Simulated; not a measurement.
# TiGe2: candidate structures, part 2 of 4

2 trial structures of TiGe2 are relaxed, then compared.

DFT PBE, scalar-relativistic, plane waves, PAW.

### Step 3. The relaxation (candidate A)

input.yaml

```yaml
crystal:
  lattice:
    - [0.0, 4.297, 4.432]
    - [2.515, 0.0, 4.432]
    - [2.515, 4.297, 0.0]
  atoms:
    - { symbol: Ti, position: [0.0, 0.0, 0.0] }
    - { symbol: Ti, position: [0.25, 0.25, 0.25] }
    - { symbol: Ge, position: [0.667, 0.667, 0.333] }
    - { symbol: Ge, position: [0.333, 0.333, 0.667] }
    - { symbol: Ge, position: [0.583, 0.583, 0.917] }
    - { symbol: Ge, position: [0.917, 0.917, 0.583] }
basis:
  ecutwfc: 420
kpoints:
  mp_grid: { grid: [10, 10, 10] }
hamiltonian:
  xc: pbe
scf:
  occupations: { method: gaussian, width: 0.1 }
output:
  forces: true
  stress: true
  eigenvalues: true
relax:
  adjacent_minimum: "off"
  f_tol: 0.01
  max_steps: 80
  cell: { stress_tol: 0.05 }
```

Run with:

```console
> dft run input.yaml --threads 1 --pin off --max-ram 2560MiB --backend cpu --events-out ev --progress --plain --runs-dir out
```

Log:

```text
Warning: RAYON_NUM_THREADS=1 ignored (pool sized by the plan → 1); use --threads N
Engine: dft, x86_64-unknown-linux-gnu
Pseudopotentials: kind: paw
Pseudopotential: Ti, paw, valence charge 12, recommended cutoff 420 eV (normal), Ti.paw
Pseudopotential: Ge, paw, valence charge 14, recommended cutoff 420 eV (normal), Ge.paw
Functional definition: PBE
  parameter kappa = 0.804
  parameter beta = 0.06672455060314922
  exchange = pbe_x(kappa = kappa, mu = beta*pi^2/3)
  correlation = pbe_c(beta = beta)
Crystal: 6 atoms, lattice volume = 95.793 Å³
Basis set: ecut = 420 eV, 1905 PW (Γ), exchange–correlation on 90×72×72 points (8 copies of the dense FFT grid, shifted against one another)
Bands: 48, of which v1, the nominal top of the filled ones, is band 40 counted from 1 (39 counted from 0)
Symmetry: 8 space group operations
Space group: Fddd (ITA 70), of the structure as read, at distance tolerance 4.6e-5 Å
k-points: 171 of 1000
Non-local potential: Ti, projectors of the file, l = 0: 3, l = 1: 2, l = 2: 3, l = 3: 1
Non-local potential: Ge, projectors of the file, l = 0: 2, l = 1: 2, l = 2: 3, l = 3: 1
PAW form: soft (Blöchl's): semilocal exchange-correlation on the pseudo side does not see the compensation charge
PAW one-centre angular grid: Ti, 590 points (default); XC on 64 Gauss nodes
PAW one-centre angular grid: Ge, 590 points (default); XC on 64 Gauss nodes
Initial density: superposition of atomic densities (neutral atoms: chi_scale 0, normalization atom), corrected by the library's trained network
Initial wavefunctions: pseudopotential atomic-orbital guess
Functional: x = pbe(κ = 0.804, μ = 0.2195149727645171), c = pbe(β = 0.06672455060314922)
SCF iter   1: F=—  HF=-22181.697174 eV  |F-HF|=—  |Δ(HF+E_count)|=         —  Δρ=3.89e-3  dr2=1.91e-2  ethr=1.77e-3  ⟨swp⟩=5.9  Hψ=32872  notcnv=0  defer=9
preconditioner: auto → Kerker (q_TF=auto, 2.648 Å⁻¹)  [metal: Δε(μ)=0.002 eV  Ē_g=18.872 eV  σ=0.100 eV  W_gap=0.01  n_scr=34 (ndim 8)  ℏωp=30.4 eV  f_vac=0.000  D(μ)=2.24/eV (n_scr^D=16)]
SCF iter   2: F=—  HF=-22181.696119 eV  |F-HF|=—  |Δ(HF+E_count)|=   1.05e-3  Δρ=1.93e-3  dr2=4.49e-3  ethr=2.39e-5  ⟨swp⟩=1.0  Hψ=9576  notcnv=0  defer=20
SCF iter   3: F=—  HF=-22181.696102 eV  |F-HF|=—  |Δ(HF+E_count)|=   1.70e-5  Δρ=4.23e-4  dr2=2.28e-4  ethr=5.61e-6  ⟨swp⟩=2.0  Hψ=9001  notcnv=0  defer=20
SCF iter   4: F=—  HF=-22181.696086 eV  |F-HF|=—  |Δ(HF+E_count)|=   1.58e-5  Δρ=1.36e-4  dr2=1.72e-5  ethr=2.85e-7  ⟨swp⟩=2.0  Hψ=13396  notcnv=0  defer=20
SCF iter   5: F=—  HF=-22181.696067 eV  |F-HF|=—  |Δ(HF+E_count)|=   1.95e-5  Δρ=5.42e-5  dr2=2.81e-6  ethr=2.15e-8  ⟨swp⟩=2.0  Hψ=13345  notcnv=0  defer=20
SCF iter   6: F=—  HF=-22181.696066 eV  |F-HF|=—  |Δ(HF+E_count)|=   3.13e-7  Δρ=1.29e-5  dr2=1.67e-7  ethr=3.52e-9  ⟨swp⟩=2.0  Hψ=9952  notcnv=0  defer=20
SCF iter   7: F=-22181.696066 eV  HF=-22181.696066 eV  |F-HF|=1.28e-9  |Δ(HF+E_count)|=   1.39e-8  Δρ=2.69e-6  dr2=6.87e-9  ethr=1.25e-10  ⟨swp⟩=7.6  Hψ=28444  notcnv=0
SCF 1 converged in 7 iterations: F = -22181.696066 eV  dr2 = 6.87e-9
relax step   1: F+E_penalty+E_count = -22181.69606629 eV  Δ(F+E_penalty+E_count) = +0.000e0 eV  max|allowed force component| = 1.200e-1 eV/Å  Δτ_max = 0.0000 Å  P = +2.775 GPa  Ω = 95.793 Å³  (7 SCF iters, dr2 threshold 1.00e-7 eV, accepted)
Crystal: 6 atoms, lattice volume = 95.508 Å³
Basis set: ecut = 420 eV, 1881 PW (Γ), exchange–correlation on 90×72×72 points (8 copies of the dense FFT grid, shifted against one another)
Initial density: handed on by an earlier stage of this run
Initial wavefunctions: those handed on with the density
iter 1 solved again at ethr=9.03e-5 eV; its pass at ethr=3.10e-3 eV (dr2=7.22e-2 eV) is discarded
SCF iter   1: F=—  HF=-22181.775143 eV  |F-HF|=—  |Δ(HF+E_count)|=         —  Δρ=9.13e-3  dr2=7.46e-2  ethr=9.03e-5  ⟨swp⟩=1.1  Hψ=36561  notcnv=0
preconditioner: auto → Kerker (q_TF=auto, 2.649 Å⁻¹)  [metal: Δε(μ)=0.007 eV  Ē_g=18.885 eV  σ=0.100 eV  W_gap=0.04  n_scr=34 (ndim 8)  ℏωp=30.4 eV  f_vac=0.000  D(μ)=2.12/eV (n_scr^D=12)]
SCF iter   2: F=—  HF=-22181.757403 eV  |F-HF|=—  |Δ(HF+E_count)|=   1.77e-2  Δρ=5.09e-3  dr2=2.65e-2  ethr=9.03e-5  ⟨swp⟩=1.0  Hψ=8209  notcnv=0
SCF iter   3: F=—  HF=-22181.749151 eV  |F-HF|=—  |Δ(HF+E_count)|=   8.25e-3  Δρ=9.03e-4  dr2=7.58e-4  ethr=3.32e-5  ⟨swp⟩=2.1  Hψ=9798  notcnv=0
SCF iter   4: F=—  HF=-22181.749025 eV  |F-HF|=—  |Δ(HF+E_count)|=   1.25e-4  Δρ=1.44e-4  dr2=1.29e-5  ethr=9.48e-7  ⟨swp⟩=2.0  Hψ=10023  notcnv=0
SCF iter   5: F=—  HF=-22181.749021 eV  |F-HF|=—  |Δ(HF+E_count)|=   4.10e-6  Δρ=5.96e-5  dr2=2.54e-6  ethr=1.62e-8  ⟨swp⟩=2.0  Hψ=15023  notcnv=0
SCF iter   6: F=-22181.749019 eV  HF=-22181.749020 eV  |F-HF|=9.72e-8  |Δ(HF+E_count)|=   1.85e-6  Δρ=1.61e-5  dr2=1.43e-7  ethr=7.50e-10  ⟨swp⟩=6.0  Hψ=34558  notcnv=0
SCF 2 converged in 6 iterations: F = -22181.749019 eV  dr2 = 1.43e-7
relax step   2: F+E_penalty+E_count = -22181.74901942 eV  Δ(F+E_penalty+E_count) = -5.295e-2 eV  max|allowed force component| = 1.012e-2 eV/Å  Δτ_max = 0.0170 Å  P = +1.401 GPa  Ω = 95.508 Å³  energy of the carried Pulay correction = +6.354e-5 eV  (6 SCF iters, dr2 threshold 6.00e-7 eV, accepted)
Crystal: 6 atoms, lattice volume = 97.126 Å³
Basis set: ecut = 420 eV, 1933 PW (Γ), exchange–correlation on 90×72×72 points (8 copies of the dense FFT grid, shifted against one another)
iter 1 solved again at ethr=2.43e-5 eV; its pass at ethr=3.10e-3 eV (dr2=1.94e-2 eV) is discarded
SCF iter   1: F=—  HF=-22181.809228 eV  |F-HF|=—  |Δ(HF+E_count)|=         —  Δρ=4.06e-3  dr2=1.98e-2  ethr=2.43e-5  ⟨swp⟩=1.0  Hψ=36820  notcnv=0
preconditioner: auto → Kerker (q_TF=auto, 2.641 Å⁻¹)  [metal: Δε(μ)=0.012 eV  Ē_g=18.894 eV  σ=0.100 eV  W_gap=0.07  n_scr=34 (ndim 8)  ℏωp=30.1 eV  f_vac=0.000  D(μ)=2.07/eV (n_scr^D=12)]
SCF iter   2: F=—  HF=-22181.805150 eV  |F-HF|=—  |Δ(HF+E_count)|=   4.08e-3  Δρ=2.27e-3  dr2=7.06e-3  ethr=2.43e-5  ⟨swp⟩=1.0  Hψ=8215  notcnv=0
SCF iter   3: F=—  HF=-22181.803119 eV  |F-HF|=—  |Δ(HF+E_count)|=   2.03e-3  Δρ=4.70e-4  dr2=2.61e-4  ethr=8.83e-6  ⟨swp⟩=2.0  Hψ=9643  notcnv=0
SCF iter   4: F=—  HF=-22181.803052 eV  |F-HF|=—  |Δ(HF+E_count)|=   6.62e-5  Δρ=1.77e-4  dr2=2.24e-5  ethr=3.26e-7  ⟨swp⟩=2.0  Hψ=13694  notcnv=0
SCF iter   5: F=—  HF=-22181.803027 eV  |F-HF|=—  |Δ(HF+E_count)|=   2.52e-5  Δρ=5.84e-5  dr2=2.10e-6  ethr=2.80e-8  ⟨swp⟩=2.0  Hψ=13687  notcnv=0
SCF iter   6: F=-22181.803028 eV  HF=-22181.803028 eV  |F-HF|=5.16e-8  |Δ(HF+E_count)|=   4.83e-7  Δρ=9.59e-6  dr2=9.09e-8  ethr=7.50e-10  ⟨swp⟩=5.9  Hψ=33283  notcnv=0
SCF 3 converged in 6 iterations: F = -22181.803028 eV  dr2 = 9.09e-8
relax step   3: F+E_penalty+E_count = -22181.80302765 eV  Δ(F+E_penalty+E_count) = -5.401e-2 eV  max|allowed force component| = 2.961e-2 eV/Å  Δτ_max = 0.0025 Å  P = -0.215 GPa  Ω = 97.126 Å³  energy of the carried Pulay correction = -2.946e-4 eV  (6 SCF iters, dr2 threshold 6.00e-7 eV, accepted)
Crystal: 6 atoms, lattice volume = 96.963 Å³
iter 1 solved again at ethr=1.73e-7 eV; its pass at ethr=3.10e-3 eV (dr2=1.38e-4 eV) is discarded
SCF iter   1: F=—  HF=-22181.804593 eV  |F-HF|=—  |Δ(HF+E_count)|=         —  Δρ=4.11e-4  dr2=1.71e-4  ethr=1.73e-7  ⟨swp⟩=2.1  Hψ=34751  notcnv=0
preconditioner: auto → Kerker (q_TF=auto, 2.642 Å⁻¹)  [metal: Δε(μ)=0.017 eV  Ē_g=18.861 eV  σ=0.100 eV  W_gap=0.10  n_scr=34 (ndim 8)  ℏωp=30.2 eV  f_vac=0.000  D(μ)=2.10/eV (n_scr^D=12)]
SCF iter   2: F=—  HF=-22181.804554 eV  |F-HF|=—  |Δ(HF+E_count)|=   3.88e-5  Δρ=2.29e-4  dr2=6.23e-5  ethr=1.73e-7  ⟨swp⟩=1.0  Hψ=8210  notcnv=0
SCF iter   3: F=—  HF=-22181.804536 eV  |F-HF|=—  |Δ(HF+E_count)|=   1.76e-5  Δρ=3.85e-5  dr2=2.19e-6  ethr=7.79e-8  ⟨swp⟩=2.0  Hψ=10046  notcnv=0
iter 4 did not close the SCF: its close was put off for the readings that it lacked (scf_convergence_deferred on its scf_iter line)
SCF iter   4: F=-22181.804535 eV  HF=-22181.804536 eV  |F-HF|=4.94e-7  |Δ(HF+E_count)|=   4.99e-7  Δρ=1.60e-5  dr2=1.70e-7  ethr=2.74e-9  ⟨swp⟩=2.0  Hψ=13686  notcnv=0
iter 5 did not close the SCF: its close was put off for the readings that it lacked (scf_convergence_deferred on its scf_iter line)
SCF iter   5: F=-22181.804536 eV  HF=-22181.804536 eV  |F-HF|=4.77e-9  |Δ(HF+E_count)|=   2.17e-7  Δρ=7.41e-6  dr2=2.95e-8  ethr=2.13e-10  ⟨swp⟩=2.0  Hψ=13677  notcnv=0
SCF iter   6: F=-22181.804536 eV  HF=-22181.804536 eV  |F-HF|=1.63e-9  |Δ(HF+E_count)|=   7.35e-9  Δρ=1.19e-6  dr2=1.32e-9  ethr=3.68e-11  ⟨swp⟩=1.0  Hψ=23692  notcnv=0
SCF 4 converged in 6 iterations: F = -22181.804536 eV  dr2 = 1.32e-9
relax step   4: F+E_penalty+E_count = -22181.80453574 eV  Δ(F+E_penalty+E_count) = -1.508e-3 eV  max|allowed force component| = 6.619e-3 eV/Å  Δτ_max = 0.0028 Å  P = -0.041 GPa  Ω = 96.963 Å³  energy of the carried Pulay correction = -2.589e-4 eV  (6 SCF iters, dr2 threshold 6.00e-7 eV, accepted)
Crystal: 6 atoms, lattice volume = 96.924 Å³
iter 1 solved again at ethr=2.87e-9 eV; its pass at ethr=3.10e-3 eV (dr2=2.30e-6 eV) is discarded
SCF iter   1: F=—  HF=-22181.804579 eV  |F-HF|=—  |Δ(HF+E_count)|=         —  Δρ=6.86e-5  dr2=2.40e-6  ethr=2.87e-9  ⟨swp⟩=2.0  Hψ=33857  notcnv=0
preconditioner: auto → Kerker (q_TF=auto, 2.642 Å⁻¹)  [metal: Δε(μ)=0.017 eV  Ē_g=18.864 eV  σ=0.100 eV  W_gap=0.10  n_scr=34 (ndim 8)  ℏωp=30.2 eV  f_vac=0.000  D(μ)=2.09/eV (n_scr^D=12)]
SCF iter   2: F=—  HF=-22181.804573 eV  |F-HF|=—  |Δ(HF+E_count)|=   5.72e-6  Δρ=3.89e-5  dr2=8.99e-7  ethr=2.87e-9  ⟨swp⟩=1.0  Hψ=8208  notcnv=0
SCF iter   3: F=—  HF=-22181.804573 eV  |F-HF|=—  |Δ(HF+E_count)|=   1.07e-7  Δρ=6.49e-6  dr2=3.90e-8  ethr=1.12e-9  ⟨swp⟩=2.6  Hψ=14912  notcnv=0
iter 4 did not close the SCF: its close was put off for the readings that it lacked (scf_convergence_deferred on its scf_iter line)
SCF iter   4: F=-22181.804573 eV  HF=-22181.804573 eV  |F-HF|=4.59e-9  |Δ(HF+E_count)|=   1.35e-8  Δρ=2.62e-6  dr2=4.52e-9  ethr=4.88e-11  ⟨swp⟩=2.0  Hψ=13557  notcnv=0
iter 5 did not close the SCF: its close was put off for the readings that it lacked (scf_convergence_deferred on its scf_iter line)
SCF iter   5: F=-22181.804573 eV  HF=-22181.804573 eV  |F-HF|=6.55e-11  |Δ(HF+E_count)|=   1.96e-9  Δρ=8.32e-7  dr2=4.44e-10  ethr=5.64e-12  ⟨swp⟩=2.0  Hψ=13114  notcnv=0
SCF iter   6: F=-22181.804573 eV  HF=-22181.804573 eV  |F-HF|=2.18e-11  |Δ(HF+E_count)|=  5.09e-11  Δρ=1.38e-7  dr2=2.17e-11  ethr=1.00e-12  ⟨swp⟩=1.9  Hψ=19662  notcnv=0
SCF 5 converged in 6 iterations: F = -22181.804573 eV  dr2 = 2.17e-11
relax step   5: F+E_penalty+E_count = -22181.80457276 eV  Δ(F+E_penalty+E_count) = -3.701e-5 eV  max|allowed force component| = 2.623e-3 eV/Å  Δτ_max = 0.0009 Å  P = -0.005 GPa  Ω = 96.924 Å³  energy of the carried Pulay correction = -2.502e-4 eV  (6 SCF iters, dr2 threshold 1.83e-8 eV, accepted)
Initial wavefunctions: pseudopotential atomic-orbital guess (no wavefunctions were taken with the density)
iter 1 solved again at ethr=2.37e-8 eV; its pass at ethr=3.10e-3 eV (dr2=1.90e-5 eV) is discarded
SCF iter   1: F=—  HF=-22181.802361 eV  |F-HF|=—  |Δ(HF+E_count)|=         —  Δρ=9.36e-4  dr2=1.79e-5  ethr=2.37e-8  ⟨swp⟩=2.5  Hψ=48601  notcnv=0
SCF iter   2: F=—  HF=-22181.804174 eV  |F-HF|=—  |Δ(HF+E_count)|=   1.81e-3  Δρ=4.75e-4  dr2=4.63e-6  ethr=2.24e-8  ⟨swp⟩=1.0  Hψ=8208  notcnv=0
SCF iter   3: F=—  HF=-22181.804799 eV  |F-HF|=—  |Δ(HF+E_count)|=   6.25e-4  Δρ=2.72e-6  dr2=5.11e-9  ethr=5.79e-9  ⟨swp⟩=1.0  Hψ=8208  notcnv=0
SCF iter   4: F=—  HF=-22181.804799 eV  |F-HF|=—  |Δ(HF+E_count)|=   2.82e-9  Δρ=5.77e-7  dr2=1.99e-10  ethr=6.39e-12  ⟨swp⟩=2.0  Hψ=15064  notcnv=0
iter 5 did not close the SCF: its close was put off for the readings that it lacked (scf_convergence_deferred on its scf_iter line)
SCF iter   5: F=-22181.804799 eV  HF=-22181.804799 eV  |F-HF|=3.64e-12  |Δ(HF+E_count)|=  1.09e-10  Δρ=1.67e-7  dr2=2.56e-11  ethr=1.00e-12  ⟨swp⟩=1.0  Hψ=8208  notcnv=0
SCF iter   6: F=-22181.804799 eV  HF=-22181.804799 eV  |F-HF|=0.00e0  |Δ(HF+E_count)|=  7.28e-12  Δρ=4.18e-8  dr2=1.57e-12  ethr=1.00e-12  ⟨swp⟩=2.3  Hψ=24014  notcnv=0
SCF 6 converged in 6 iterations: F = -22181.804799 eV  dr2 = 1.57e-12
relax step   6: F+E_penalty+E_count = -22181.80479878 eV  Δ(F+E_penalty+E_count) = -2.260e-4 eV  max|allowed force component| = 2.530e-3 eV/Å  Δτ_max = 0.0000 Å  P = -0.002 GPa  Ω = 96.924 Å³  stress off target by 1.54e-2 GPa  SCF on the basis re-selected at this cell (its energy is not comparable with the rows above)  (6 SCF iters)
basis re-selected at this cell: Δ(F+E_penalty+E_count) = -2.260e-4 eV, ΔP = +0.003 GPa vs the last step (what re-selecting the basis moved, of the pressure what is left beyond the Pulay correction that the steps carried, after the strain that the cell walked since its last selection, with what the two solves' SCF thresholds leave and, on support functions, any second-order correction that the steps lacked; it is no measure of the basis error at this ecutwfc). This SCF's stress stands 1.54e-2 GPa from its target on what of the cell is left free (relax.cell.stress_tol is 5.00e-2 GPa) and its largest allowed force component is 2.53e-3 eV/Å (relax.f_tol is 1.00e-2 eV/Å): within both
SCF converged after 6 iterations
Free energy (F): -22181.804799 eV
Harris-Foulkes:  -22181.804799 eV  (|F-HF|=0.00e0)
Internal energy: -22181.794348 eV  (E = F + TS)
E sigma→0 (E₀):  -22181.799573 eV
Entropy (-TS):   -0.010451 eV (-1.742 meV/atom)
Fermi energy:    13.629969 eV
--- Per-component energies (eV) ---
  E_band       = -613.028228
  E_kinetic    = 994.951636
  E_local      = -9636.174355  (includes V_loc(G=0)·N_el)
  E_nonlocal   = 1688.404202
  E_hartree    = 4218.475311
  E_xc         = -501.464762
  E_vxc        = -508.198210  (∫ρ·V_xc dr)
  E_paw        = -10172.490554  (= ΣΔE_a)
  E_vpaw       = -1588.963579  (= ΣTr[D̂ρ^β])
  E_aug_tail   = 0.001343  (compensation charges beyond the density's cutoff)
  E_ewald      = -8773.497169
  E_smearing   = -0.010451  (= −TS)
  E_closure    = -0.000000  (closes the sum)
  Σ components = -22181.804799   (vs F -22181.804799, Δ=0.00e0)
--- Forces (eV/Å), atoms counted from 1 ---
  atom   1  Ti     0.00000000     0.00000000     0.00000000
  atom   2  Ti     0.00000000     0.00000000     0.00000000
  atom   3  Ge     0.00000000     0.00000000    -0.00253036
  atom   4  Ge     0.00000000     0.00000000     0.00253036
  atom   5  Ge     0.00000000     0.00000000     0.00253036
  atom   6  Ge     0.00000000     0.00000000    -0.00253036
  max |Σ_I F_I| component: 4.34e-19 eV/Å
--- Stress (GPa, compression-positive) ---
       -0.015439       0.000000       0.000000
        0.000000       0.015259       0.000000
        0.000000       0.000000      -0.006587
  P = ⅓ Tr σ = -0.0023 GPa (-0.023 kbar)
--- Band table (eV; the first three rows and the last of 171) ---
  k-point 0: bands = ["-43.1169", "-43.1016", "-19.4507", "-19.4352", "-19.4087", "-19.3974", "-19.3797", "-19.3596", "-10.8328", "-10.8102", "-10.7820", "-10.7675", "-10.7494", "-10.7369", "-10.7336", "-10.7294", "-10.7240", "-10.7183", "-10.7012", "-10.6826", "-10.6825", "-10.6759", "-10.6758", "-10.6727", "-10.6549", "-10.6548", "-10.6427", "-10.6063", "0.9265", "6.2067", "6.5994", "8.5885", "8.7099", "9.3338", "10.0628", "11.0896", "11.7019", "11.7500", "11.9341", "12.1543", "12.8048", "15.2445", "15.8045", "15.9764", "16.3448", "16.5228", "16.7991", "16.8142"]
  k-point 1: bands = ["-43.1166", "-43.1019", "-19.4503", "-19.4356", "-19.4096", "-19.3971", "-19.3793", "-19.3603", "-10.8331", "-10.8129", "-10.7817", "-10.7626", "-10.7559", "-10.7406", "-10.7324", "-10.7296", "-10.7240", "-10.7141", "-10.7024", "-10.6835", "-10.6804", "-10.6758", "-10.6748", "-10.6725", "-10.6546", "-10.6503", "-10.6438", "-10.6080", "1.0208", "6.0722", "6.4650", "7.9168", "9.1818", "9.5805", "10.1228", "11.2012", "11.2771", "11.7137", "12.2003", "12.4585", "12.7915", "15.1689", "15.8057", "15.9772", "16.2109", "16.2283", "16.5222", "16.8378"]
  k-point 2: bands = ["-43.1158", "-43.1026", "-19.4496", "-19.4359", "-19.4122", "-19.3962", "-19.3790", "-19.3618", "-10.8333", "-10.8168", "-10.7847", "-10.7652", "-10.7541", "-10.7488", "-10.7348", "-10.7271", "-10.7219", "-10.7096", "-10.7002", "-10.6840", "-10.6803", "-10.6758", "-10.6729", "-10.6671", "-10.6534", "-10.6475", "-10.6414", "-10.6124", "1.2990", "5.7725", "5.9881", "7.3920", "9.2426", "9.8197", "10.4254", "10.9056", "11.5596", "12.0331", "12.3948", "12.6376", "13.0918", "14.9310", "15.6818", "15.8199", "15.9663", "16.1342", "16.3272", "16.8932"]
  k-point 170: bands = ["-43.1092", "-43.1092", "-19.4278", "-19.4278", "-19.4169", "-19.4169", "-19.3727", "-19.3727", "-10.8239", "-10.8239", "-10.7697", "-10.7697", "-10.7686", "-10.7686", "-10.7320", "-10.7320", "-10.7278", "-10.7278", "-10.6839", "-10.6839", "-10.6763", "-10.6763", "-10.6596", "-10.6596", "-10.6524", "-10.6524", "-10.6242", "-10.6242", "2.7501", "2.7501", "7.2921", "7.2921", "9.1763", "9.1763", "11.3192", "11.3192", "11.3395", "11.3395", "12.8408", "12.8408", "14.7137", "14.7137", "15.8739", "15.8739", "16.3440", "16.3440", "16.3963", "16.3963"]
--- Relaxed structure (5 steps of the walk, 5 accepted, 1 SCFs on fresh bases) ---
  F+E_penalty+E_count = -22181.80479878 eV   max|allowed force component| = 2.530e-3 eV/Å   (the final SCF, on the basis selected at the relaxed cell)
  cell:  # Å, volume = 96.9235 Å³
    - [0.0, 4.413865949543726, 4.330678216233607]
    - [2.5352690842809933, 0.0, 4.330678216233607]
    - [2.5352690842809933, 4.413865949543726, 0.0]
  atoms:
    - { symbol: Ti, position: [-1.6308696938710098e-20, -1.6308696938710423e-20, 1.6308696938710305e-20] }
    - { symbol: Ti, position: [0.25, 0.25, 0.25] }
    - { symbol: Ge, position: [0.6687869081695654, 0.6687869081695654, 0.3312130918304348] }
    - { symbol: Ge, position: [0.33121309183043457, 0.33121309183043457, 0.6687869081695657] }
    - { symbol: Ge, position: [0.5812130918304343, 0.5812130918304343, 0.9187869081695654] }
    - { symbol: Ge, position: [0.9187869081695654, 0.9187869081695654, 0.5812130918304343] }
```

Run time: 5.3 min. Hardware: 1 thread of Intel Xeon Platinum 8259CL at 2.50GHz (Skylake/Cascade Lake), shared host; peak memory 0.88 GiB.

Relaxation path:

```csv
step,energy from step 1 (eV/cell),largest force component (eV/Å),pressure (GPa),volume (Å³)
1,0.0000,0.1200,2.77,95.79
2,-0.0530,0.0101,1.40,95.51
3,-0.1070,0.0296,-0.21,97.13
4,-0.1085,0.0066,-0.04,96.96
5,-0.1085,0.0026,-0.01,96.92
6,-0.1087,0.0025,0.00,96.92
```

Step 1 is the start. Step 6 repeats the geometry before it on a plane-wave basis chosen anew for that cell, so its energy need not be comparable with the rows above.

Lengths and angles in the start's conventional setting:

|  | before | after | change |
| --- | --- | --- | --- |
| a (Å) | 5.030 | 5.071 | +0.8 % |
| b (Å) | 8.594 | 8.828 | +2.7 % |
| c (Å) | 8.864 | 8.661 | -2.3 % |
| volume (Å³/atom) | 15.97 | 16.15 | +1.2 % |
| shortest distance (Å) | 2.596 | 2.641 | +1.7 % |
| space group (0.01 Å) | Fddd | Fddd | same |

Forces and stress were held to the start's 8 operations: a distortion of lower symmetry was not tested.

[end of part 2 of 4]
